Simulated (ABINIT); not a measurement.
## Al2Pd: single point with LDA

Crystal: Al2Pd.

```
Pd Al
1.0
     0.00000    2.94954    2.94954
     2.94954    0.00000    2.94954
     2.94954    2.94954    0.00000
Pd Al
1 2
Direct
  0.00000 0.00000 0.00000
  0.75000 0.75000 0.75000
  0.25000 0.25000 0.25000
```

The cell comes from a database or a generator and needn't be the stable form of this composition.

- Program: ABINIT 10.8.3 (patched build)
- Task: single point
- Functional: LDA
- Potentials or basis: PseudoDojo NC SR LDA v0.4.1 standard
- Cutoff: 952 eV
- k mesh: 6 × 6 × 6
- Occupations: fermi-dirac, width 0.05 eV
- Spin: no spin polarisation

| Property | Result |
| --- | --- |
| Band gap on the k mesh | none (metal or under the smearing width) |
| Valence electrons inside the program's atomic spheres | Pd 15.30; Al 0.90 |

Levels at points of the mesh, in eV from the Fermi level:
```csv
k point,band 9,band 10,band 11,band 12,band 13,band 14,band 15,band 16
"(0.00, 0.00, 0.00)",-3.70,-3.70,3.05,4.06,4.06,4.06,4.56,4.56
"(0.50, 0.00, 0.00)",-3.55,-3.55,-3.37,1.24,1.24,3.90,4.43,4.43
"(0.50, 0.50, 0.00)",-3.81,-3.33,-2.79,-1.40,-1.40,2.15,3.18,8.44
```

It took 30 s on 1 thread of Arm Neoverse V2, with other jobs on the host, peak memory 0.08 GiB.
